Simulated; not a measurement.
# Cd (Cadmium): properties at the relaxed cell, part 3 of 3

Aim: for Cd (Cadmium), compare with the cell as listed and measure the bulk modulus from energies at several volumes.

DFT PBE, scalar-relativistic, plane waves, PAW.

## 8. The cell scaled to 1.10 of its volume

File input.yaml:

```yaml
crystal:
  lattice:
    - [3.0790907898, 0.0, 0.0]
    - [-1.5395453949, 2.6665708446, 0.0]
    - [0.0, 0.0, 6.14570631]
  atoms:
    - { symbol: Cd, position: [0.3333333333, 0.6666666667, 0.25] }
    - { symbol: Cd, position: [0.6666666667, 0.3333333333, 0.75] }
basis:
  ecutwfc: 420
kpoints:
  mp_grid: { grid: [18, 18, 8] }
hamiltonian:
  xc: pbe
scf:
  occupations: { method: gaussian, width: 0.1 }
output:
  forces: true
  stress: true
  eigenvalues: true
relax:
  adjacent_minimum: "off"
  f_tol: 0.01
  max_steps: 30
  cell: { stress_tol: 0.1, fix: [volume] }
```

On the command line:

```sh
> dft run input.yaml --threads 1 --pin off --max-ram 2560MiB --backend cpu --events-out ev --progress --plain --runs-dir out
```

The log of the run:

```text
Warning: RAYON_NUM_THREADS=1 ignored (pool sized by the plan → 1); use --threads N
Engine: dft, aarch64-unknown-linux-gnu
Pseudopotentials: kind: paw
Pseudopotential: Cd, paw, valence charge 20, recommended cutoff 420 eV (normal), Cd.paw
Functional definition: PBE
  parameter kappa = 0.804
  parameter beta = 0.06672455060314922
  exchange = pbe_x(kappa = kappa, mu = beta*pi^2/3)
  correlation = pbe_c(beta = beta)
Crystal: 2 atoms, lattice volume = 50.460 Å³
Basis set: ecut = 420 eV, 1017 PW (Γ), exchange–correlation on 48×48×90 points (8 copies of the dense FFT grid, shifted against one another)
Bands: 24, of which v1, the nominal top of the filled ones, is band 20 counted from 1 (19 counted from 0)
Symmetry: 24 space group operations
Space group: P63/mmc (ITA 194), of the structure as read, at distance tolerance 3.7e-5 Å
k-points: 185 of 2592
Non-local potential: Cd, projectors of the file, l = 0: 3, l = 1: 2, l = 2: 2, l = 3: 1
PAW form: soft (Blöchl's): semilocal exchange-correlation on the pseudo side does not see the compensation charge
PAW one-centre angular grid: Cd, 590 points (default); XC on 64 Gauss nodes
Initial density: superposition of atomic densities (neutral atoms: chi_scale 0, normalization atom), corrected by the library's trained network
Initial wavefunctions: pseudopotential atomic-orbital guess
Functional: x = pbe(κ = 0.804, μ = 0.2195149727645171), c = pbe(β = 0.06672455060314922)
SCF iter   1: F=—  HF=-16508.863309 eV  |F-HF|=—  |Δ(HF+E_count)|=         —  Δρ=1.01e-3  dr2=5.78e-4  ethr=1.77e-3  ⟨swp⟩=5.6  Hψ=16943  notcnv=0
preconditioner: auto → Kerker (q_TF=auto, 2.625 Å⁻¹)  [metal: Δε(μ)=0.033 eV  Ē_g=12.484 eV  σ=0.100 eV  W_gap=0.18  n_scr=22 (ndim 8)  ℏωp=25.6 eV  f_vac=0.000  D(μ)=0.69/eV (n_scr^D=2)]
SCF iter   2: F=—  HF=-16508.863882 eV  |F-HF|=—  |Δ(HF+E_count)|=   5.73e-4  Δρ=6.93e-4  dr2=3.10e-4  ethr=1.44e-6  ⟨swp⟩=2.0  Hψ=8054  notcnv=0
SCF iter   3: F=—  HF=-16508.863905 eV  |F-HF|=—  |Δ(HF+E_count)|=   2.33e-5  Δρ=1.53e-4  dr2=1.98e-5  ethr=7.74e-7  ⟨swp⟩=2.0  Hψ=4795  notcnv=0
SCF iter   4: F=—  HF=-16508.863913 eV  |F-HF|=—  |Δ(HF+E_count)|=   8.15e-6  Δρ=4.07e-5  dr2=5.05e-7  ethr=4.96e-8  ⟨swp⟩=2.6  Hψ=6166  notcnv=0
SCF iter   5: F=—  HF=-16508.863914 eV  |F-HF|=—  |Δ(HF+E_count)|=   6.34e-7  Δρ=1.73e-5  dr2=1.16e-7  ethr=1.26e-9  ⟨swp⟩=2.0  Hψ=6791  notcnv=0
SCF iter   6: F=-16508.863914 eV  HF=-16508.863914 eV  |F-HF|=3.86e-9  |Δ(HF+E_count)|=   8.03e-9  Δρ=5.18e-6  dr2=1.34e-8  ethr=2.50e-10  ⟨swp⟩=4.2  Hψ=13774  notcnv=0
SCF 1 converged in 6 iterations: F = -16508.863914 eV  dr2 = 1.34e-8
relax step   1: F+E_penalty+E_count = -16508.86391403 eV  Δ(F+E_penalty+E_count) = +0.000e0 eV  max|allowed force component| = 1.295e-16 eV/Å  Δτ_max = 0.0000 Å  P = -2.911 GPa  Ω = 50.460 Å³  fix = [volume]  reactions: volume -2.911 GPa  (6 SCF iters, dr2 threshold 1.00e-7 eV, accepted)
Initial density: handed on by an earlier stage of this run
Initial wavefunctions: those handed on with the density
iter 1 solved again at ethr=1.16e-7 eV; its pass at ethr=3.10e-3 eV (dr2=4.63e-5 eV) is discarded
SCF iter   1: F=—  HF=-16508.864586 eV  |F-HF|=—  |Δ(HF+E_count)|=         —  Δρ=1.68e-4  dr2=1.79e-5  ethr=1.16e-7  ⟨swp⟩=2.1  Hψ=21205  notcnv=0
preconditioner: auto → Kerker (q_TF=auto, 2.625 Å⁻¹)  [metal: Δε(μ)=0.031 eV  Ē_g=12.500 eV  σ=0.100 eV  W_gap=0.17  n_scr=22 (ndim 8)  ℏωp=25.6 eV  f_vac=0.000  D(μ)=0.67/eV (n_scr^D=2)]
SCF iter   2: F=—  HF=-16508.864585 eV  |F-HF|=—  |Δ(HF+E_count)|=   1.53e-6  Δρ=1.03e-4  dr2=7.67e-6  ethr=4.48e-8  ⟨swp⟩=1.0  Hψ=4440  notcnv=0
SCF iter   3: F=—  HF=-16508.864584 eV  |F-HF|=—  |Δ(HF+E_count)|=   7.63e-7  Δρ=3.79e-5  dr2=1.12e-6  ethr=1.92e-8  ⟨swp⟩=1.1  Hψ=4453  notcnv=0
SCF iter   4: F=-16508.864584 eV  HF=-16508.864584 eV  |F-HF|=5.78e-8  |Δ(HF+E_count)|=   1.98e-7  Δρ=1.13e-5  dr2=9.91e-8  ethr=5.00e-10  ⟨swp⟩=2.9  Hψ=16288  notcnv=0
SCF 2 converged in 4 iterations: F = -16508.864584 eV  dr2 = 9.91e-8
relax step   2: F+E_penalty+E_count = -16508.86458373 eV  Δ(F+E_penalty+E_count) = -6.697e-4 eV  max|allowed force component| = 1.989e-16 eV/Å  Δτ_max = 0.0000 Å  P = -2.846 GPa  Ω = 50.460 Å³  energy of the carried Pulay correction = -3.438e-6 eV  fix = [volume]  reactions: volume -2.846 GPa  (4 SCF iters, dr2 threshold 2.00e-7 eV, accepted)
Basis set: ecut = 420 eV, 993 PW (Γ), exchange–correlation on 48×48×90 points (8 copies of the dense FFT grid, shifted against one another)
iter 1 solved again at ethr=2.97e-7 eV; its pass at ethr=3.10e-3 eV (dr2=1.19e-4 eV) is discarded
SCF iter   1: F=—  HF=-16508.865325 eV  |F-HF|=—  |Δ(HF+E_count)|=         —  Δρ=4.56e-4  dr2=1.29e-4  ethr=2.97e-7  ⟨swp⟩=2.2  Hψ=25030  notcnv=0
preconditioner: auto → Kerker (q_TF=auto, 2.625 Å⁻¹)  [metal: Δε(μ)=0.017 eV  Ē_g=12.515 eV  σ=0.100 eV  W_gap=0.10  n_scr=22 (ndim 8)  ℏωp=25.6 eV  f_vac=0.000  D(μ)=0.70/eV (n_scr^D=2)]
SCF iter   2: F=—  HF=-16508.865312 eV  |F-HF|=—  |Δ(HF+E_count)|=   1.30e-5  Δρ=2.77e-4  dr2=5.61e-5  ethr=2.97e-7  ⟨swp⟩=1.0  Hψ=4440  notcnv=0
SCF iter   3: F=—  HF=-16508.865307 eV  |F-HF|=—  |Δ(HF+E_count)|=   5.19e-6  Δρ=8.99e-5  dr2=7.39e-6  ethr=1.40e-7  ⟨swp⟩=1.2  Hψ=4488  notcnv=0
SCF iter   4: F=—  HF=-16508.865306 eV  |F-HF|=—  |Δ(HF+E_count)|=   8.13e-7  Δρ=2.59e-5  dr2=5.39e-7  ethr=1.85e-8  ⟨swp⟩=2.1  Hψ=6638  notcnv=0
SCF iter   5: F=-16508.865306 eV  HF=-16508.865306 eV  |F-HF|=2.46e-9  |Δ(HF+E_count)|=   1.25e-7  Δρ=9.49e-6  dr2=2.46e-8  ethr=5.00e-10  ⟨swp⟩=5.0  Hψ=17719  notcnv=0
SCF 3 converged in 5 iterations: F = -16508.865306 eV  dr2 = 2.46e-8
relax step   3: F+E_penalty+E_count = -16508.86530609 eV  Δ(F+E_penalty+E_count) = -7.224e-4 eV  max|allowed force component| = 7.401e-17 eV/Å  Δτ_max = 0.0000 Å  P = -2.619 GPa  Ω = 50.460 Å³  energy of the carried Pulay correction = -1.307e-5 eV  fix = [volume]  reactions: volume -2.619 GPa  (5 SCF iters, dr2 threshold 2.00e-7 eV, accepted)
Initial wavefunctions: pseudopotential atomic-orbital guess (no wavefunctions were taken with the density)
iter 1 solved again at ethr=2.68e-9 eV; its pass at ethr=3.10e-3 eV (dr2=1.07e-6 eV) is discarded
SCF iter   1: F=—  HF=-16508.865304 eV  |F-HF|=—  |Δ(HF+E_count)|=         —  Δρ=3.76e-5  dr2=1.33e-7  ethr=2.68e-9  ⟨swp⟩=3.7  Hψ=29196  notcnv=0
preconditioner: auto → Kerker (q_TF=auto, 2.625 Å⁻¹)  [metal: Δε(μ)=0.019 eV  Ē_g=12.518 eV  σ=0.100 eV  W_gap=0.10  n_scr=22 (ndim 8)  ℏωp=25.6 eV  f_vac=0.000  D(μ)=0.70/eV (n_scr^D=2)]
SCF iter   2: F=—  HF=-16508.865304 eV  |F-HF|=—  |Δ(HF+E_count)|=   4.17e-7  Δρ=1.99e-5  dr2=3.80e-8  ethr=3.33e-10  ⟨swp⟩=2.1  Hψ=6500  notcnv=0
SCF iter   3: F=—  HF=-16508.865304 eV  |F-HF|=—  |Δ(HF+E_count)|=   7.28e-8  Δρ=1.75e-6  dr2=1.32e-9  ethr=9.51e-11  ⟨swp⟩=2.6  Hψ=7625  notcnv=0
SCF iter   4: F=—  HF=-16508.865304 eV  |F-HF|=—  |Δ(HF+E_count)|=  4.80e-10  Δρ=6.93e-7  dr2=3.99e-10  ethr=3.30e-12  ⟨swp⟩=3.0  Hψ=7590  notcnv=0
SCF iter   5: F=-16508.865304 eV  HF=-16508.865304 eV  |F-HF|=3.64e-12  |Δ(HF+E_count)|=  2.55e-11  Δρ=1.38e-7  dr2=8.97e-12  ethr=1.00e-12  ⟨swp⟩=2.5  Hψ=15635  notcnv=0
SCF 4 converged in 5 iterations: F = -16508.865304 eV  dr2 = 8.97e-12
relax step   4: F+E_penalty+E_count = -16508.86530408 eV  Δ(F+E_penalty+E_count) = +2.011e-6 eV  max|allowed force component| = 3.701e-17 eV/Å  Δτ_max = 0.0000 Å  P = -2.619 GPa  Ω = 50.460 Å³  fix = [volume]  reactions: volume -2.619 GPa  stress off target by 1.52e-2 GPa on what of the cell is left free  SCF on the basis re-selected at this cell (its energy is not comparable with the rows above)  (5 SCF iters)
basis re-selected at this cell: Δ(F+E_penalty+E_count) = +2.011e-6 eV, ΔP = -0.001 GPa vs the last step (what re-selecting the basis moved, of the pressure what is left beyond the Pulay correction that the steps carried, after the strain that the cell walked since its last selection, with what the two solves' SCF thresholds leave and, on support functions, any second-order correction that the steps lacked; it is no measure of the basis error at this ecutwfc). This SCF's stress stands 1.52e-2 GPa from its target on what of the cell is left free (relax.cell.stress_tol is 1.00e-1 GPa) and its largest allowed force component is 3.70e-17 eV/Å (relax.f_tol is 1.00e-2 eV/Å): within both
SCF converged after 5 iterations
Free energy (F): -16508.865304 eV
Harris-Foulkes:  -16508.865304 eV  (|F-HF|=3.64e-12)
Internal energy: -16508.861798 eV  (E = F + TS)
E sigma→0 (E₀):  -16508.863551 eV
Entropy (-TS):   -0.003506 eV (-1.753 meV/atom)
Fermi energy:    11.921536 eV
--- Per-component energies (eV) ---
  E_band       = -888.146018
  E_kinetic    = 1008.111999
  E_local      = -6444.373618  (includes V_loc(G=0)·N_el)
  E_nonlocal   = 64.271308
  E_hartree    = 3002.053990
  E_xc         = -353.157274
  E_vxc        = -442.810182  (∫ρ·V_xc dr)
  E_paw        = -8164.536384  (= ΣΔE_a)
  E_vpaw       = -1077.453574  (= ΣTr[D̂ρ^β])
  E_aug_tail   = 0.000027  (compensation charges beyond the density's cutoff)
  E_ewald      = -5621.231846
  E_smearing   = -0.003506  (= −TS)
  E_closure    = 0.000000  (closes the sum)
  Σ components = -16508.865304   (vs F -16508.865304, Δ=0.00e0)
--- Forces (eV/Å), atoms counted from 1 ---
  atom   1  Cd     0.00000000    -0.00000000    -0.00000000
  atom   2  Cd    -0.00000000     0.00000000     0.00000000
  max |Σ_I F_I| component: 1.85e-17 eV/Å
--- Stress (GPa, compression-positive) ---
       -2.611778      -0.000000      -0.000000
       -0.000000      -2.611778       0.000000
       -0.000000       0.000000      -2.634519
  P = ⅓ Tr σ = -2.6194 GPa (-26.194 kbar)
--- Band table (eV; the first three rows and the last of 185) ---
  k-point 0: bands = ["-90.9156", "-90.9154", "-51.9748", "-51.9691", "-51.9432", "-51.9432", "-51.9427", "-51.9427", "2.5432", "2.6505", "3.0080", "3.0080", "3.0305", "3.0305", "3.4943", "3.4943", "3.6085", "3.6085", "4.1591", "8.1581", "9.4208", "19.7082", "23.6603", "25.8132"]
  k-point 1: bands = ["-90.9156", "-90.9154", "-51.9746", "-51.9693", "-51.9431", "-51.9431", "-51.9427", "-51.9427", "2.5475", "2.6468", "3.0082", "3.0082", "3.0291", "3.0291", "3.4993", "3.4993", "3.6047", "3.6047", "4.2313", "7.5645", "10.1401", "18.9354", "24.4927", "25.8251"]
  k-point 2: bands = ["-90.9155", "-90.9154", "-51.9740", "-51.9699", "-51.9431", "-51.9431", "-51.9427", "-51.9427", "2.5597", "2.6361", "3.0093", "3.0093", "3.0254", "3.0254", "3.5131", "3.5131", "3.5937", "3.5937", "4.4479", "6.7141", "11.3662", "17.4405", "25.8187", "26.2115"]
  k-point 184: bands = ["-90.9124", "-90.9124", "-51.9700", "-51.9700", "-51.9694", "-51.9694", "-51.9670", "-51.9670", "2.9776", "2.9776", "3.0640", "3.0640", "3.1985", "3.1985", "3.2439", "3.2439", "3.5504", "3.5504", "13.3412", "13.3412", "13.3524", "13.3524", "13.8907", "13.8907"]
--- Relaxed structure (3 steps of the walk, 3 accepted, 1 SCFs on fresh bases) ---
  F+E_penalty+E_count = -16508.86530408 eV   max|allowed force component| = 3.701e-17 eV/Å   (the final SCF, on the basis selected at the relaxed cell)
  cell:  # Å, volume = 50.4600 Å³
    - [3.0549108817339774, 2.4606532383751023e-33, 2.1396984681522623e-34]
    - [-1.5274554408669887, 2.6456304298791435, 3.905505056390408e-19]
    - [4.270727716311061e-34, 9.00110609014448e-19, 6.243379022217996]
  atoms:
    - { symbol: Cd, position: [0.3333333333333334, 0.6666666666666669, 0.25] }
    - { symbol: Cd, position: [0.6666666666666667, 0.3333333333333334, 0.75] }
```

Wall time 68 s (1 thread of an Arm CPU, shared host); peak memory 0.44 GiB.

The steps of the relaxation:

```csv
step,E - E(step 1) (eV/cell),largest force component (eV/Å),pressure (GPa),volume (Å³)
1,0.0000,0.0000,-2.91,50.46
2,-0.0007,0.0000,-2.85,50.46
3,-0.0014,0.0000,-2.62,50.46
4,-0.0014,0.0000,-2.62,50.46
```

Step 1 is the start. Step 4 repeats the geometry before it on a plane-wave basis chosen anew for that cell, so its energy need not be comparable with the rows above.

|  | before | after | change |
| --- | --- | --- | --- |
| a (Å) | 3.079 | 3.055 | -0.8 % |
| b (Å) | 3.079 | 3.055 | -0.8 % |
| c (Å) | 6.146 | 6.243 | +1.6 % |
| volume (Å³/atom) | 25.23 | 25.23 | 0.0 % |
| shortest distance (Å) | 3.079 | 3.055 | -0.8 % |
| space group (0.01 Å) | P6_3/mmc | P6_3/mmc | same |

The run keeps the 24 symmetry operations of the start, so it could not have lowered the symmetry.

## 9. Volume × 0.88

input.yaml: that of step 8 with these lines changed.

```diff
@@ -2,5 +2,5 @@
   lattice:
-    - [3.0790907898, 0.0, 0.0]
-    - [-1.5395453949, 2.6665708446, 0.0]
-    - [0.0, 0.0, 6.14570631]
+    - [2.951437778, 0.0, 0.0]
+    - [-1.475718889, 2.5560200934, 0.0]
+    - [0.0, 0.0, 5.3510562341]
   atoms:
```

On the command line:

```sh
> dft run input.yaml --threads 1 --pin off --max-ram 2560MiB --backend cpu --events-out ev --progress --plain --runs-dir out
```

The log of the run, shortened:

```text
[...]
relax step   3: F+E_penalty+E_count = -16508.80678161 eV  Δ(F+E_penalty+E_count) = -5.737e-6 eV  max|allowed force component| = 6.476e-17 eV/Å  Δτ_max = 0.0000 Å  P = +7.160 GPa  Ω = 40.368 Å³  fix = [volume]  reactions: volume +7.160 GPa  stress off target by 6.68e-2 GPa on what of the [...]
SCF converged after 4 iterations
Free energy (F): -16508.806782 eV
[...]
E sigma→0 (E₀):  -16508.805566 eV
[...]
  F+E_penalty+E_count = -16508.80678161 eV   max|allowed force component| = 6.476e-17 eV/Å   (the final SCF, on the basis selected at the relaxed cell)
  cell:  # Å, volume = 40.3680 Å³
    - [2.9564190205977883, 0.0, 0.0]
    - [-1.4782095102988941, 2.5603339760691943, 0.0]
    - [0.0, 0.0, 5.333039536275783]
  atoms:
    - { symbol: Cd, position: [0.3333333333333333, 0.6666666666666666, 0.25000000000000006] }
    - { symbol: Cd, position: [0.6666666666666666, 0.3333333333333333, 0.7500000000000001] }
```

Wall time 36 s (1 thread of an Arm CPU, shared host); peak memory 0.41 GiB.

## 10. Equation of state

| volume (Å³/atom) | energy above the lowest point (meV/atom) | pressure (GPa) | gap on the mesh (eV) |
| --- | --- | --- | --- |
| 20.184 | 51.2 | 7.16 | 0.00 |
| 20.872 | 26.0 | 4.66 | 0.00 |
| 21.560 | 10.5 | 2.65 | 0.00 |
| 22.248 | 2.6 | 1.30 | 0.00 |
| 22.936 | 0.0 | -0.03 | 0.00 |
| 23.624 | 2.4 | -1.10 | 0.00 |
| 24.313 | 8.8 | -1.87 | 0.00 |
| 25.230 | 22.2 | -2.62 | 0.00 |

## 11. Summary of results

This closing draws on all 3 parts.

```
                     quantity                                                            value
                  listed cell  10.9 meV/atom above the relaxed cell, 2.9 GPa, gap none (metal)
equilibrium volume of the fit                                                    22.89 Å³/atom
                 bulk modulus                                                           38 GPa
      its pressure derivative                                                              6.3
```

**Reading.** The listed cell costs 10.9 meV/atom and carries a pressure of 2.9 GPa at this level. The fit puts the minimum at 22.89 Å³/atom with B = 38 GPa and B' = 6.3.
